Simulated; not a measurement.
# GaNHCl (triplet): wB97M-V, B2PLYP, PBE-QIDH, RPA-PBE over vertical spin and charge gaps and displaced geometries, cc-pVDZ, part 2 of 3

Gaussian basis; cc-pVDZ, all electrons in the functionals, frozen cores in the correlation of double hybrids and RPA. The steps go on from the part before.

### 8 wB97M-V, displaced geometry v2

Input file in.yaml:

```yaml
crystal:
  periodic: [false, false, false]
  atoms:
    - {symbol: Cl, position_ang: [0.070453, 0.348156, 1.614522]}
    - {symbol: N, position_ang: [-0.094421, 1.055308, -1.748295]}
    - {symbol: Ga, position_ang: [-0.017800, -0.397108, -0.430960]}
    - {symbol: H, position_ang: [0.065308, 0.558559, -2.682673]}
basis:
  gaussian: {orbitals: cc-pVDZ}
magnetization: {spin_polarized: true, initial_magnetization: 2}
hamiltonian: {xc: {name: wB97M-V}}
output: {forces: true, orbitals: {seedname: orbitals}}
```

Run with:

```
$ dft run in.yaml --threads 1 --pin off --events-out ev --progress --plain --max-ram 2393MiB
```

Log:

```text
Functional definition: wB97M-V
  name "wB97M-V"
  cite "Mardirossian & Head-Gordon, J. Chem. Phys. 144, 214110 (2016) doi:10.1063/1.4952647"
  cite "Becke, J. Chem. Phys. 107, 8554 (1997) doi:10.1063/1.475007"
  cite "Vydrov & Van Voorhis, J. Chem. Phys. 133, 244103 (2010) doi:10.1063/1.3521275"
  # Of w^i u^j: cxij and so on, Table III.
  parameter omega = 0.3/bohr
  parameter cx = 0.15
  parameter cx01 = 1.007
  parameter cx10 = 0.259
  parameter css00 = 0.443
  parameter css04 = -1.437
  parameter css10 = -4.535
  parameter css20 = -3.390
  parameter css43 = 4.278
  parameter cos00 = 1.000
  parameter cos10 = 1.358
  parameter cos20 = 2.924
  parameter cos21 = -8.812
  parameter cos60 = -1.390
  parameter cos61 = 9.142
  parameter b = 6.0
  parameter c = 0.01
  gx(w, u) = 1 - cx + cx01*u + cx10*w
  gss(w, u) = css00 + css04*u^4 + css10*w + css20*w^2 + css43*w^4*u^3
  gos(w, u) = cos00 + cos10*w + (cos20 + cos21*u)*w^2 + (cos60 + cos61*u)*w^6
  exchange = spin_sum(e_x_unif_sr(omega)*gx(b97_w, b97_u_x)) + cx*exact_x_sr(omega) + exact_x_lr(omega)
  correlation = spin_sum(e_c_pw_mod_same_spin*gss(b97_w, b97_u_same))
      + integral(e_c_pw_mod_opposite_spin*gos(b97_w_opposite, b97_u_opposite)) + vv10(b, c)
700 factors; integrals over basis functions are off by at most 4.2e-4 eV
171 factors; integrals over basis functions are off by at most 1.8e-5 eV
mean field evaluation 1: about -66398.6999 eV, gradient 2.1e1 eV
mean field evaluation 2: about -66398.9501 eV, gradient 2.1e1 eV
mean field evaluation 4: about -66401.1628 eV, gradient 1.1e0 eV
mean field evaluation 8: about -66401.2080 eV, gradient 3.9e-2 eV
mean field evaluation 16: about -66401.2080 eV, gradient 1.7e-3 eV
mean field -66401.20803567 eV, -2440.1993869555 hartree, gradient 6.4e-5 eV, S^2 2.014665; 0 other end points of the search recorded, 0 dependent functions left out
the calculation of the forces begins
reference -66401.20807271 eV, -2440.1993883167 hartree; 29, 27 occupied and 35, 37 virtual orbitals, 700 factors
Total energy: -66401.20807271 eV, -2440.1993883167 hartree
Atom 0 at     0.070453     0.348156     1.614522 Å, force     0.003017     0.040119     0.166246 eV/Å
Atom 1 at    -0.094421     1.055308    -1.748295 Å, force     0.193840    -0.682120    -0.979612 eV/Å
Atom 2 at    -0.017800    -0.397108    -0.430960 Å, force    -0.014876    -0.008510    -0.039223 eV/Å
Atom 3 at     0.065308     0.558559    -2.682673 Å, force    -0.181981     0.650511     0.852589 eV/Å
Dipole moment:     0.018275    -0.347639    -0.574040 e Å
```

Run time: 16 s. Hardware: 1 thread of Arm Neoverse V2, shared host; peak memory 0.29 GiB.

From the report: ⟨S²⟩ of the determinant 2.015 (pure triplet: 2.00).

From charge 0, triplet: +2.2 kJ/mol.

### 9 B2PLYP, charge 0, triplet

Input file in.yaml:

```yaml
crystal:
  periodic: [false, false, false]
  atoms:
    - {symbol: Cl, position_ang: [0.000000, 0.334515, 1.618034]}
    - {symbol: N, position_ang: [0.000000, 1.033293, -1.756376]}
    - {symbol: Ga, position_ang: [0.000000, -0.386699, -0.430861]}
    - {symbol: H, position_ang: [0.000000, 0.624237, -2.700788]}
basis:
  gaussian: {orbitals: cc-pVDZ}
magnetization: {spin_polarized: true, initial_magnetization: 2}
hamiltonian: {xc: {name: B2PLYP}}
correlation: {electrons: outside_noble_gas}
```

Launched as before.

Log (excerpt; [...] marks lines left out):

```text
Functional definition: B2PLYP
  name "B2PLYP"
  cite "Grimme, J. Chem. Phys. 124, 034108 (2006) doi:10.1063/1.2148954"
  cite "Becke, Phys. Rev. A 38, 3098 (1988) doi:10.1103/PhysRevA.38.3098"
  cite "Lee, Yang & Parr, Phys. Rev. B 37, 785 (1988) doi:10.1103/PhysRevB.37.785"
[...]
698 factors; integrals over basis functions are off by at most 1.4e-3 eV
[...]
mean field -66385.62827956 eV, -2439.6268414789 hartree, gradient 9.1e-6 eV, S^2 2.021140; 2 other end points of the search recorded, 0 dependent functions left out
20 core orbitals not correlated: weight in the atoms' cores, before any rotation towards them, 0.848 or more for the frozen orbitals, at most 0.150 for the correlated occupied ones
reference -66385.62841075 eV, -2439.6268463001 hartree; 9, 7 occupied and 35, 37 virtual orbitals, 698 factors
second order -10.46269839 eV of doubles, -0.00000000 eV of singles
Total energy: -66388.45333932 eV, -2439.7306605101 hartree
```

It took 4 s on 1 thread of Arm Neoverse V2, shared host.

From the report: ⟨S²⟩ of the determinant 2.021 (pure triplet: 2.00).

### 10 B2PLYP, charge 0, singlet

Edit in.yaml of step 9 so:

```diff
@@ -9,3 +9,3 @@
   gaussian: {orbitals: cc-pVDZ}
-magnetization: {spin_polarized: true, initial_magnetization: 2}
+magnetization: {spin_polarized: true, initial_magnetization: 0}
 hamiltonian: {xc: {name: B2PLYP}}
```

Same command.

Log (excerpt; [...] marks lines left out):

```text
Functional definition: B2PLYP
  name "B2PLYP"
  cite "Grimme, J. Chem. Phys. 124, 034108 (2006) doi:10.1063/1.2148954"
  cite "Becke, Phys. Rev. A 38, 3098 (1988) doi:10.1103/PhysRevA.38.3098"
  cite "Lee, Yang & Parr, Phys. Rev. B 37, 785 (1988) doi:10.1103/PhysRevB.37.785"
[...]
698 factors; integrals over basis functions are off by at most 1.4e-3 eV
[...]
mean field -66385.41905421 eV, -2439.6191525889 hartree, gradient 1.1e-6 eV, S^2 1.012249; 9 other end points of the search recorded, 0 dependent functions left out
20 core orbitals not correlated: weight in the atoms' cores, before any rotation towards them, 0.938 or more for the frozen orbitals, at most 0.068 for the correlated occupied ones
reference -66385.41918586 eV, -2439.6191574271 hartree; 8, 8 occupied and 36, 36 virtual orbitals, 698 factors
second order -10.49594980 eV of doubles, -0.00000000 eV of singles
Total energy: -66388.25309231 eV, -2439.7233015681 hartree
```

Wall time 23 s (1 thread of Arm Neoverse V2, shared host).

From the report: ⟨S²⟩ of the determinant 1.012 (pure singlet: 0.00). The determinant of B2PLYP (⟨S²⟩ 1.01) is far from a pure spin state, so its energy mixes those of several spin states; that is harmless only where they are near-degenerate.

From charge 0, triplet: +19.3 kJ/mol.

### 11 B2PLYP, charge 0, quintet

Edit in.yaml of step 10 so:

```diff
@@ -9,3 +9,3 @@
   gaussian: {orbitals: cc-pVDZ}
-magnetization: {spin_polarized: true, initial_magnetization: 0}
+magnetization: {spin_polarized: true, initial_magnetization: 4}
 hamiltonian: {xc: {name: B2PLYP}}
```

Launched as before.

Log (excerpt; [...] marks lines left out):

```text
Functional definition: B2PLYP
  name "B2PLYP"
  cite "Grimme, J. Chem. Phys. 124, 034108 (2006) doi:10.1063/1.2148954"
  cite "Becke, Phys. Rev. A 38, 3098 (1988) doi:10.1103/PhysRevA.38.3098"
  cite "Lee, Yang & Parr, Phys. Rev. B 37, 785 (1988) doi:10.1103/PhysRevB.37.785"
[...]
698 factors; integrals over basis functions are off by at most 1.4e-3 eV
[...]
mean field -66380.88331497 eV, -2439.4524672464 hartree, gradient 6.5e-6 eV, S^2 6.011234; 1 other end points of the search recorded, 0 dependent functions left out
20 core orbitals not correlated, not the lowest: weight in the atoms' cores, before any rotation towards them, 0.912 or more for the frozen orbitals, at most 0.097 for the correlated occupied ones
reference -66380.88344862 eV, -2439.4524721579 hartree; 10, 6 occupied and 34, 38 virtual orbitals, 698 factors
second order -9.02972594 eV of doubles, -0.00000000 eV of singles
Total energy: -66383.32147462 eV, -2439.5420679609 hartree
```

It took 3.7 s on 1 thread of Arm Neoverse V2, shared host.

From the report: ⟨S²⟩ of the determinant 6.011 (pure quintet: 6.00).

From charge 0, triplet: +495.1 kJ/mol.

### 12 B2PLYP, charge 1, doublet

Edit in.yaml of step 11 so:

```diff
@@ -9,3 +9,4 @@
   gaussian: {orbitals: cc-pVDZ}
-magnetization: {spin_polarized: true, initial_magnetization: 4}
+total_charge: 1
+magnetization: {spin_polarized: true, initial_magnetization: 1}
 hamiltonian: {xc: {name: B2PLYP}}
```

The command is unchanged.

Log (excerpt; [...] marks lines left out):

```text
Functional definition: B2PLYP
  name "B2PLYP"
  cite "Grimme, J. Chem. Phys. 124, 034108 (2006) doi:10.1063/1.2148954"
  cite "Becke, Phys. Rev. A 38, 3098 (1988) doi:10.1103/PhysRevA.38.3098"
  cite "Lee, Yang & Parr, Phys. Rev. B 37, 785 (1988) doi:10.1103/PhysRevB.37.785"
[...]
698 factors; integrals over basis functions are off by at most 1.4e-3 eV
[...]
mean field -66377.11722246 eV, -2439.3140658994 hartree, gradient 6.0e-6 eV, S^2 1.067922; 3 other end points of the search recorded, 0 dependent functions left out
20 core orbitals not correlated: weight in the atoms' cores, before any rotation towards them, 0.896 or more for the frozen orbitals, at most 0.105 for the correlated occupied ones
reference -66377.11735031 eV, -2439.3140705979 hartree; 8, 7 occupied and 36, 37 virtual orbitals, 698 factors
second order -10.35859046 eV of doubles, -0.00000000 eV of singles
Total energy: -66379.91416973 eV, -2439.4168518159 hartree
```

Run time: 8 s. Hardware: 1 thread of Arm Neoverse V2, shared host.

From the report: ⟨S²⟩ of the determinant 1.068 (pure doublet: 0.75).

From charge 0, triplet: +823.9 kJ/mol.

### 13 B2PLYP, charge 1, quartet

Edit in.yaml of step 12 so:

```diff
@@ -10,3 +10,3 @@
 total_charge: 1
-magnetization: {spin_polarized: true, initial_magnetization: 1}
+magnetization: {spin_polarized: true, initial_magnetization: 3}
 hamiltonian: {xc: {name: B2PLYP}}
```

Launched as before.

Log (excerpt; [...] marks lines left out):

```text
Functional definition: B2PLYP
  name "B2PLYP"
  cite "Grimme, J. Chem. Phys. 124, 034108 (2006) doi:10.1063/1.2148954"
  cite "Becke, Phys. Rev. A 38, 3098 (1988) doi:10.1103/PhysRevA.38.3098"
  cite "Lee, Yang & Parr, Phys. Rev. B 37, 785 (1988) doi:10.1103/PhysRevB.37.785"
[...]
698 factors; integrals over basis functions are off by at most 1.4e-3 eV
[...]
mean field -66375.63956101 eV, -2439.2597628428 hartree, gradient 2.6e-6 eV, S^2 3.764881; 4 other end points of the search recorded, 0 dependent functions left out
20 core orbitals not correlated, not the lowest: weight in the atoms' cores, before any rotation towards them, 0.680 or more for the frozen orbitals, at most 0.317 for the correlated occupied ones
reference -66375.63968878 eV, -2439.2597675381 hartree; 9, 6 occupied and 35, 38 virtual orbitals, 698 factors
second order -9.06654548 eV of doubles, -0.00000000 eV of singles
Total energy: -66378.08765606 eV, -2439.3497286764 hartree
```

It took 6.5 s on 1 thread of Arm Neoverse V2, shared host.

From the report: ⟨S²⟩ of the determinant 3.765 (pure quartet: 3.75).

From charge 0, triplet: +1000.1 kJ/mol.

### 14 B2PLYP, displaced geometry v1

Input file in.yaml:

```yaml
crystal:
  periodic: [false, false, false]
  atoms:
    - {symbol: Cl, position_ang: [-0.026777, 0.311520, 1.650725]}
    - {symbol: N, position_ang: [-0.027610, 0.994155, -1.734838]}
    - {symbol: Ga, position_ang: [0.020354, -0.366527, -0.451936]}
    - {symbol: H, position_ang: [-0.082423, 0.581595, -2.692061]}
basis:
  gaussian: {orbitals: cc-pVDZ}
magnetization: {spin_polarized: true, initial_magnetization: 2}
hamiltonian: {xc: {name: B2PLYP}}
correlation: {electrons: outside_noble_gas}
```

The command is unchanged.

Log (excerpt; [...] marks lines left out):

```text
Functional definition: B2PLYP
  name "B2PLYP"
  cite "Grimme, J. Chem. Phys. 124, 034108 (2006) doi:10.1063/1.2148954"
  cite "Becke, Phys. Rev. A 38, 3098 (1988) doi:10.1103/PhysRevA.38.3098"
  cite "Lee, Yang & Parr, Phys. Rev. B 37, 785 (1988) doi:10.1103/PhysRevB.37.785"
[...]
699 factors; integrals over basis functions are off by at most 1.5e-3 eV
[...]
mean field -66385.56967715 eV, -2439.6246878798 hartree, gradient 4.9e-6 eV, S^2 2.016889; 2 other end points of the search recorded, 0 dependent functions left out
20 core orbitals not correlated: weight in the atoms' cores, before any rotation towards them, 0.814 or more for the frozen orbitals, at most 0.184 for the correlated occupied ones
reference -66385.56980852 eV, -2439.6246927077 hartree; 9, 7 occupied and 35, 37 virtual orbitals, 699 factors
second order -10.48008624 eV of doubles, -0.00000000 eV of singles
Total energy: -66388.39943180 eV, -2439.7286794454 hartree
```

Run time: 4.1 s. Hardware: 1 thread of Arm Neoverse V2, shared host.

From the report: ⟨S²⟩ of the determinant 2.017 (pure triplet: 2.00).

From charge 0, triplet: +5.2 kJ/mol.

### 15 B2PLYP, displaced geometry v2

Input file in.yaml:

```yaml
crystal:
  periodic: [false, false, false]
  atoms:
    - {symbol: Cl, position_ang: [0.070453, 0.348156, 1.614522]}
    - {symbol: N, position_ang: [-0.094421, 1.055308, -1.748295]}
    - {symbol: Ga, position_ang: [-0.017800, -0.397108, -0.430960]}
    - {symbol: H, position_ang: [0.065308, 0.558559, -2.682673]}
basis:
  gaussian: {orbitals: cc-pVDZ}
magnetization: {spin_polarized: true, initial_magnetization: 2}
hamiltonian: {xc: {name: B2PLYP}}
correlation: {electrons: outside_noble_gas}
```

The command is unchanged.

Log (excerpt; [...] marks lines left out):

```text
Functional definition: B2PLYP
  name "B2PLYP"
  cite "Grimme, J. Chem. Phys. 124, 034108 (2006) doi:10.1063/1.2148954"
  cite "Becke, Phys. Rev. A 38, 3098 (1988) doi:10.1103/PhysRevA.38.3098"
  cite "Lee, Yang & Parr, Phys. Rev. B 37, 785 (1988) doi:10.1103/PhysRevB.37.785"
[...]
700 factors; integrals over basis functions are off by at most 4.2e-4 eV
[...]
mean field -66385.59203885 eV, -2439.6255096575 hartree, gradient 2.1e-6 eV, S^2 2.023066; 0 other end points of the search recorded, 0 dependent functions left out
20 core orbitals not correlated: weight in the atoms' cores, before any rotation towards them, 0.870 or more for the frozen orbitals, at most 0.128 for the correlated occupied ones
reference -66385.59217029 eV, -2439.6255144878 hartree; 9, 7 occupied and 35, 37 virtual orbitals, 700 factors
second order -10.53270272 eV of doubles, -0.00000000 eV of singles
Total energy: -66388.43600003 eV, -2439.7300233029 hartree
```

It took 3.5 s on 1 thread of Arm Neoverse V2, shared host.

From the report: ⟨S²⟩ of the determinant 2.023 (pure triplet: 2.00).

From charge 0, triplet: +1.7 kJ/mol.

### 16 PBE-QIDH, charge 0, triplet

Input file in.yaml:

```yaml
crystal:
  periodic: [false, false, false]
  atoms:
    - {symbol: Cl, position_ang: [0.000000, 0.334515, 1.618034]}
    - {symbol: N, position_ang: [0.000000, 1.033293, -1.756376]}
    - {symbol: Ga, position_ang: [0.000000, -0.386699, -0.430861]}
    - {symbol: H, position_ang: [0.000000, 0.624237, -2.700788]}
basis:
  gaussian: {orbitals: cc-pVDZ}
magnetization: {spin_polarized: true, initial_magnetization: 2}
hamiltonian: {xc: {name: PBE-QIDH}}
correlation: {electrons: outside_noble_gas}
```

The command is unchanged.

Log (excerpt; [...] marks lines left out):

```text
Functional definition: PBE-QIDH
  name "PBE-QIDH"
  cite "Brémond, Sancho-García, Pérez-Jiménez & Adamo, J. Chem. Phys. 141, 031101 (2014) doi:10.1063/1.4890314"
  cite "Perdew, Burke & Ernzerhof, Phys. Rev. Lett. 77, 3865 (1996) doi:10.1103/PhysRevLett.77.3865"
[...]
698 factors; integrals over basis functions are off by at most 1.4e-3 eV
[...]
mean field -66375.02431723 eV, -2439.2371530507 hartree, gradient 5.7e-6 eV, S^2 2.026508; 2 other end points of the search recorded, 0 dependent functions left out
20 core orbitals not correlated: weight in the atoms' cores, before any rotation towards them, 0.897 or more for the frozen orbitals, at most 0.103 for the correlated occupied ones
reference -66375.02432722 eV, -2439.2371534179 hartree; 9, 7 occupied and 35, 37 virtual orbitals, 698 factors
second order -9.58521316 eV of doubles, -0.00000000 eV of singles
Total energy: -66378.21939827 eV, -2439.3545701135 hartree
```

Wall time 4.2 s (1 thread of Arm Neoverse V2, shared host).

From the report: ⟨S²⟩ of the determinant 2.027 (pure triplet: 2.00).

(Part 2 of 3 ends here.)
